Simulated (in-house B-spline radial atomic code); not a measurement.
# Ds⁸¹⁺: ionisation energy by several methods

Aim: the ionisation energy of Ds⁸¹⁺ by several methods, each as the difference of two self-consistent energies (Ds⁸¹⁺ and the next ion, [Ar] 3d10).

Program: in-house B-spline radial atomic code version 1. Level of theory: scalar-relativistic (X2C), several functionals, spin-polarised; spherical all-electron atom at the radial basis limit. These are calculated values, not measurements, unless marked.

## 1. What is computed

```
element       : darmstadtium (Z = 110)
charge        : +81
electrons     : 29
configuration : [Ar] 3d10 4s1
nucleus       : Fermi, rms radius 6.052 fm
```

Outer shells as boxes (Hund's rule):

[Ar] 3d10 4s1
```
[Ar] core
3d [↑↓][↑↓][↑↓][↑↓][↑↓]
4s [↑ ]
```

Where spins are not typed, each open shell is filled with up spins first.

## 2. PBEsol

Settings, as recorded:

```ini
Z = 110
electrons = 29.0
configuration = [Ar] 3d10 4s1
hamiltonian = x2c
method = pbesol
spin_polarised = True
nucleus = fermi
rms_radius = 6.0522139476378785
mass_number = 282
atomic_mass = 282.166174
speed_of_light = 137.035999084
```

Main fields of the result record, rounded:

```text
status: converged
scf [iteration, energy, orbital gradient]:
  - [1, -37794.9899259, 14.0]
  - [2, -37914.4801483, 1.65]
  - [3, -37916.122258, 0.715]
  - [4, -37916.4350025, 0.311]
  - [5, -37916.5067449, 0.0402]
  - [6, -37916.508011, 0.000143]
  - [7, -37916.508011, 4.51e-07]
energy [hartree]: {"total": -37916.508011, "kinetic": 55320.5635495, "nuclear": -97705.76718, "coulomb": 4906.19070493, "xc": -437.495085436}
orbitals [hartree, bohr; first row names the columns]:
  - ["name", "occ", "eps", "<r>", "<r^2>", "<1/r>", "r_max"]
  - ["1s up", 1.0, -6905.5103, 0.0091095, 0.00012585, 221.23, 0.0043845]
  - ["1s down", 1.0, -6905.3185, 0.0091097, 0.00012586, 221.22, 0.0043848]
  - ["2s up", 1.0, -1567.7908, 0.041284, 0.0020999, 55.265, 0.035235]
  - ["2s down", 1.0, -1567.7064, 0.041284, 0.0020999, 55.262, 0.035236]
  - ["2p up", 3.0, -1263.6068, 0.041199, 0.0021082, 32.097, 0.031339]
  - ["2p down", 3.0, -1263.5422, 0.041199, 0.0021082, 32.097, 0.03134]
  - ["3s up", 1.0, -568.41997, 0.10825, 0.01358, 18.976, 0.10179]
  - ["3s down", 1.0, -568.318, 0.10823, 0.013575, 18.978, 0.10179]
  - ["3p up", 3.0, -485.24997, 0.11519, 0.01551, 12.898, 0.10788]
  - ["3p down", 3.0, -485.13571, 0.11515, 0.015499, 12.902, 0.10788]
  - ["3d up", 5.0, -428.59293, 0.10686, 0.01326, 11.145, 0.089328]
  - ["3d down", 5.0, -428.48977, 0.10682, 0.013248, 11.148, 0.089326]
  - ["4s up", 1.0, -284.16417, 0.21456, 0.052176, 8.817, 0.21446]
sum_r [bohr^k]: {"-1": 981.1959, "1": 2.538419, "2": 0.321998}
ionisation_energy [hartree]: 285.9894
```

Run time: 0.35 s. Hardware: 1 thread, shared host.

The run also solves the next ion with the same method; the record keeps the difference, ionisation_energy.

## 3. BLYP

Settings: those of step 2 with these lines changed.

```diff
@@ -4,3 +4,3 @@
 hamiltonian = x2c
-method = pbesol
+method = b88,lyp
 spin_polarised = True
```

From the record:

```text
status: converged
scf [iteration, energy, orbital gradient]:
  - [1, -37808.3841339, 14.0]
  - [2, -37928.1867802, 1.64]
  - [3, -37929.8334413, 0.712]
  - [4, -37930.1470556, 0.309]
  - [5, -37930.2189881, 0.0401]
  - [6, -37930.2202589, 0.000139]
  - [7, -37930.2202589, 4.2e-07]
energy [hartree]: {"total": -37930.2202589, "kinetic": 55359.7782412, "nuclear": -97745.6548355, "coulomb": 4906.99612389, "xc": -451.339788408}
orbitals [hartree, bohr; first row names the columns]:
  - ["name", "occ", "eps", "<r>"]
  - ["1s up", 1.0, -6908.7698, 0.0091051]
  - ["1s down", 1.0, -6908.583, 0.0091053]
  - ["2s up", 1.0, -1568.4557, 0.041268]
  - ["2s down", 1.0, -1568.3734, 0.041269]
  - ["2p up", 3.0, -1263.8548, 0.041192]
  - ["2p down", 3.0, -1263.7916, 0.041192]
  - ["3s up", 1.0, -568.60317, 0.10822]
  - ["3s down", 1.0, -568.50252, 0.1082]
  - ["3p up", 3.0, -485.32618, 0.11518]
  - ["3p down", 3.0, -485.2151, 0.11514]
  - ["3d up", 5.0, -428.6327, 0.10685]
  - ["3d down", 5.0, -428.53152, 0.10681]
  - ["4s up", 1.0, -284.2729, 0.21454]
sum_r [bohr^k]: {"-1": 981.6688, "1": 2.538123, "2": 0.3219309}
ionisation_energy [hartree]: 286.109981
```

Run time: 0.19 s. Hardware: 1 thread, shared host.

## 4. PBE

Settings: those of step 3 with these lines changed.

```diff
@@ -4,3 +4,3 @@
 hamiltonian = x2c
-method = b88,lyp
+method = pbe,pbe
 spin_polarised = True
```

From the record:

```text
status: converged
scf [iteration, energy, orbital gradient]:
  - [1, -37806.249791, 13.9]
  - [2, -37925.9445281, 1.62]
  - [3, -37927.5794011, 0.706]
  - [4, -37927.8910024, 0.307]
  - [5, -37927.9625427, 0.0396]
  - [6, -37927.9638006, 0.000137]
  - [7, -37927.9638006, 4.44e-07]
energy [hartree]: {"total": -37927.9638006, "kinetic": 55355.3675633, "nuclear": -97741.0695804, "coulomb": 4906.80447271, "xc": -449.06625624}
orbitals [hartree, bohr; first row names the columns]:
  - ["name", "occ", "eps", "<r>"]
  - ["1s up", 1.0, -6908.2567, 0.0091054]
  - ["1s down", 1.0, -6908.0727, 0.0091056]
  - ["2s up", 1.0, -1568.3538, 0.041269]
  - ["2s down", 1.0, -1568.2721, 0.04127]
  - ["2p up", 3.0, -1263.7552, 0.041194]
  - ["2p down", 3.0, -1263.6922, 0.041194]
  - ["3s up", 1.0, -568.61031, 0.10822]
  - ["3s down", 1.0, -568.50499, 0.1082]
  - ["3p up", 3.0, -485.32776, 0.11517]
  - ["3p down", 3.0, -485.21285, 0.11514]
  - ["3d up", 5.0, -428.63138, 0.10685]
  - ["3d down", 5.0, -428.52802, 0.10682]
  - ["4s up", 1.0, -284.23313, 0.21458]
sum_r [bohr^k]: {"-1": 981.6192, "1": 2.538216, "2": 0.3219589}
ionisation_energy [hartree]: 286.107402
```

Wall time 0.2 s (1 thread, shared host).

## 5. LDA (VWN5)

Settings: those of step 4 with these lines changed.

```diff
@@ -4,3 +4,3 @@
 hamiltonian = x2c
-method = pbe,pbe
+method = lda,vwn
 spin_polarised = True
```

From the record:

```text
status: converged
scf [iteration, energy, orbital gradient]:
  - [1, -37779.3854532, 14.0]
  - [2, -37898.6528053, 1.68]
  - [3, -37900.3222574, 0.729]
  - [4, -37900.6394048, 0.317]
  - [5, -37900.7119064, 0.0414]
  - [6, -37900.713208, 0.000149]
  - [7, -37900.713208, 4.42e-07]
energy [hartree]: {"total": -37900.713208, "kinetic": 55264.3526824, "nuclear": -97648.8654688, "coulomb": 4905.33651712, "xc": -421.536938725}
orbitals [hartree, bohr; first row names the columns]:
  - ["name", "occ", "eps", "<r>"]
  - ["1s up", 1.0, -6901.8241, 0.0091159]
  - ["1s down", 1.0, -6901.6145, 0.0091161]
  - ["2s up", 1.0, -1567.0291, 0.041306]
  - ["2s down", 1.0, -1566.9403, 0.041307]
  - ["2p up", 3.0, -1263.5394, 0.041204]
  - ["2p down", 3.0, -1263.4722, 0.041204]
  - ["3s up", 1.0, -568.1536, 0.1083]
  - ["3s down", 1.0, -568.05302, 0.10828]
  - ["3p up", 3.0, -485.17505, 0.11521]
  - ["3p down", 3.0, -485.06241, 0.11517]
  - ["3d up", 5.0, -428.57414, 0.10686]
  - ["3d down", 5.0, -428.47225, 0.10682]
  - ["4s up", 1.0, -284.17962, 0.21456]
sum_r [bohr^k]: {"-1": 980.4964, "1": 2.538774, "2": 0.3220889}
ionisation_energy [hartree]: 285.982836
```

Run time: 0.18 s. Hardware: 1 thread, shared host.

## 6. fractional-occupation HF

Settings: those of step 5 with these lines changed.

```diff
@@ -4,3 +4,3 @@
 hamiltonian = x2c
-method = lda,vwn
+method = hf,
 spin_polarised = True
```

From the record:

```text
status: converged
scf [iteration, energy, orbital gradient]:
  - [1, -37796.3126867, 13.9]
  - [2, -37916.9241948, 1.19]
  - [3, -37917.7596745, 0.539]
  - [4, -37917.9317656, 0.244]
  - [5, -37917.975876, 0.0225]
  - [6, -37917.9762715, 6.27e-05]
  - [7, -37917.9762715, 2.37e-06]
  - [8, -37917.9762715, 2.16e-08]
energy [hartree]: {"total": -37917.9762715, "kinetic": 55288.7365978, "nuclear": -97674.5436287, "coulomb": 4906.84586707, "exact_exchange": -439.015107611}
orbitals [hartree, bohr; first row names the columns]:
  - ["name", "occ", "eps", "<r>"]
  - ["1s up", 1.0, -6953.3645, 0.0090996]
  - ["1s down", 1.0, -6952.827, 0.0091005]
  - ["2s up", 1.0, -1585.1068, 0.041239]
  - ["2s down", 1.0, -1584.7271, 0.04125]
  - ["2p up", 3.0, -1276.7274, 0.041195]
  - ["2p down", 3.0, -1276.6122, 0.041195]
  - ["3s up", 1.0, -576.3917, 0.10811]
  - ["3s down", 1.0, -575.91689, 0.10822]
  - ["3p up", 3.0, -491.23374, 0.11508]
  - ["3p down", 3.0, -491.04889, 0.11504]
  - ["3d up", 5.0, -432.99676, 0.10685]
  - ["3d down", 5.0, -432.88798, 0.10682]
  - ["4s up", 1.0, -285.52111, 0.21504]
sum_r [bohr^k]: {"-1": 980.7622, "1": 2.537937, "2": 0.3218794}
ionisation_energy [hartree]: 285.506178
```

It took 0.31 s on 1 thread, shared host.

## 7. TPSSh

Settings: those of step 6 with these lines changed.

```diff
@@ -4,3 +4,3 @@
 hamiltonian = x2c
-method = hf,
+method = tpssh
 spin_polarised = True
```

From the record:

```text
status: converged
scf [iteration, energy, orbital gradient]:
  - [1, -37925.3696654, 0.187]
  - [2, -37925.3762706, 0.00162]
  - [3, -37925.3762713, 0.000759]
  - [4, -37925.3762715, 0.000356]
  - [5, -37925.3762715, 2.5e-05]
  - [6, -37925.3762715, 1.33e-05]
  - [7, -37925.3762715, 7.24e-06]
  - [8, -37925.3762715, 9.96e-07]
energy [hartree]: {"total": -37925.3762715, "kinetic": 55335.307864, "nuclear": -97720.8306916, "coulomb": 4906.58543625, "exact_exchange": -43.9008202835, "xc": -402.538059946}
orbitals [hartree, bohr; first row names the columns]:
  - ["name", "occ", "eps", "<r>"]
  - ["1s up", 1.0, -6914.8745, 0.0091043]
  - ["1s down", 1.0, -6914.641, 0.0091046]
  - ["2s up", 1.0, -1570.4147, 0.04126]
  - ["2s down", 1.0, -1570.3008, 0.041262]
  - ["2p up", 3.0, -1265.2625, 0.041189]
  - ["2p down", 3.0, -1265.1964, 0.041189]
  - ["3s up", 1.0, -569.65921, 0.10821]
  - ["3s down", 1.0, -569.51394, 0.10821]
  - ["3p up", 3.0, -486.10235, 0.11515]
  - ["3p down", 3.0, -485.97944, 0.11512]
  - ["3d up", 5.0, -429.07441, 0.10688]
  - ["3d down", 5.0, -428.96625, 0.10684]
  - ["4s up", 1.0, -284.27303, 0.21464]
sum_r [bohr^k]: {"-1": 981.353, "1": 2.538315, "2": 0.3219774}
ionisation_energy [hartree]: 285.896442
```

It took 0.39 s on 1 thread, shared host.

Meta-GGA runs start from a PBE run whose iterations are not counted.

## 8. AM05

Settings: those of step 7 with these lines changed.

```diff
@@ -4,3 +4,3 @@
 hamiltonian = x2c
-method = tpssh
+method = am05
 spin_polarised = True
```

From the record:

```text
status: converged
scf [iteration, energy, orbital gradient]:
  - [1, -37783.3585878, 14.0]
  - [2, -37902.6511087, 1.67]
  - [3, -37904.3010446, 0.726]
  - [4, -37904.6150292, 0.316]
  - [5, -37904.6869943, 0.0409]
  - [6, -37904.688269, 0.000149]
  - [7, -37904.688269, 4.8e-07]
energy [hartree]: {"total": -37904.688269, "kinetic": 55282.5901905, "nuclear": -97667.2428198, "coulomb": 4905.52170159, "xc": -425.557341302}
orbitals [hartree, bohr; first row names the columns]:
  - ["name", "occ", "eps", "<r>"]
  - ["1s up", 1.0, -6902.3296, 0.009114]
  - ["1s down", 1.0, -6902.132, 0.0091142]
  - ["2s up", 1.0, -1567.196, 0.0413]
  - ["2s down", 1.0, -1567.1092, 0.041301]
  - ["2p up", 3.0, -1263.4544, 0.041206]
  - ["2p down", 3.0, -1263.388, 0.041206]
  - ["3s up", 1.0, -568.23003, 0.10828]
  - ["3s down", 1.0, -568.13393, 0.10826]
  - ["3p up", 3.0, -485.17791, 0.11521]
  - ["3p down", 3.0, -485.06765, 0.11516]
  - ["3d up", 5.0, -428.57359, 0.10686]
  - ["3d down", 5.0, -428.4731, 0.10681]
  - ["4s up", 1.0, -284.09936, 0.21454]
sum_r [bohr^k]: {"-1": 980.7366, "1": 2.538626, "2": 0.3220354}
ionisation_energy [hartree]: 285.875994
```

Run time: 0.13 s. Hardware: 1 thread, shared host.

## 9. Results

| method | rung | total energy (hartree) | ΔSCF (eV) | −ε highest (eV) | ΔSCF less tabulated (eV) |
| --- | --- | --- | --- | --- | --- |
| LDA (VWN5) | LDA | -37900.7132 | 7781.99 | 7732.92 (4s up) | +31.99 |
| PBEsol | GGA | -37916.5080 | 7782.17 | 7732.50 (4s up) | +32.17 |
| BLYP | GGA | -37930.2203 | 7785.45 | 7735.46 (4s up) | +35.45 |
| PBE | GGA | -37927.9638 | 7785.38 | 7734.38 (4s up) | +35.38 |
| AM05 | GGA | -37904.6883 | 7779.08 | 7730.74 (4s up) | +29.08 |
| TPSSh | global hybrid | -37925.3763 | 7779.64 | 7735.46 (4s up) | +29.64 |
| fractional-occupation HF | Hartree-Fock | -37917.9763 | 7769.02 | 7769.43 (4s up) | +19.02 |

What this shows: Tables give 7750 ± 160 eV (tabulated theoretical; NIST Atomic Spectra Database) for the ionisation energy. fractional-occupation HF misses by +19.02 eV, the least, and BLYP by +35.45 eV (0.46 %), the most. Mean absolute error by rung (exchange-only levels left out): LDA 31.99 eV, GGA 33.02 eV, global hybrid 29.64 eV. The table's own uncertainty is as large as these misses, so the order means little. Relativistic terms that these runs lack can be as large as the gaps between close methods, so the nearest may be so by luck. PBE is off by +35.38 eV. Spin-orbit coupling is left out.

Cost against accuracy (CPU time on one thread of a shared host; * marks runs that also wrote radial tables):

| method | CPU time | miss (eV) |
| --- | --- | --- |
| LDA (VWN5) | 0.13 s | +31.99 |
| AM05 | 0.13 s | +29.08 |
| BLYP | 0.14 s | +35.45 |
| PBE | 0.14 s | +35.38 |
| fractional-occupation HF | 0.22 s | +19.02 |
| PBEsol | 0.24 s | +32.17 |
| TPSSh | 0.33 s | +29.64 |
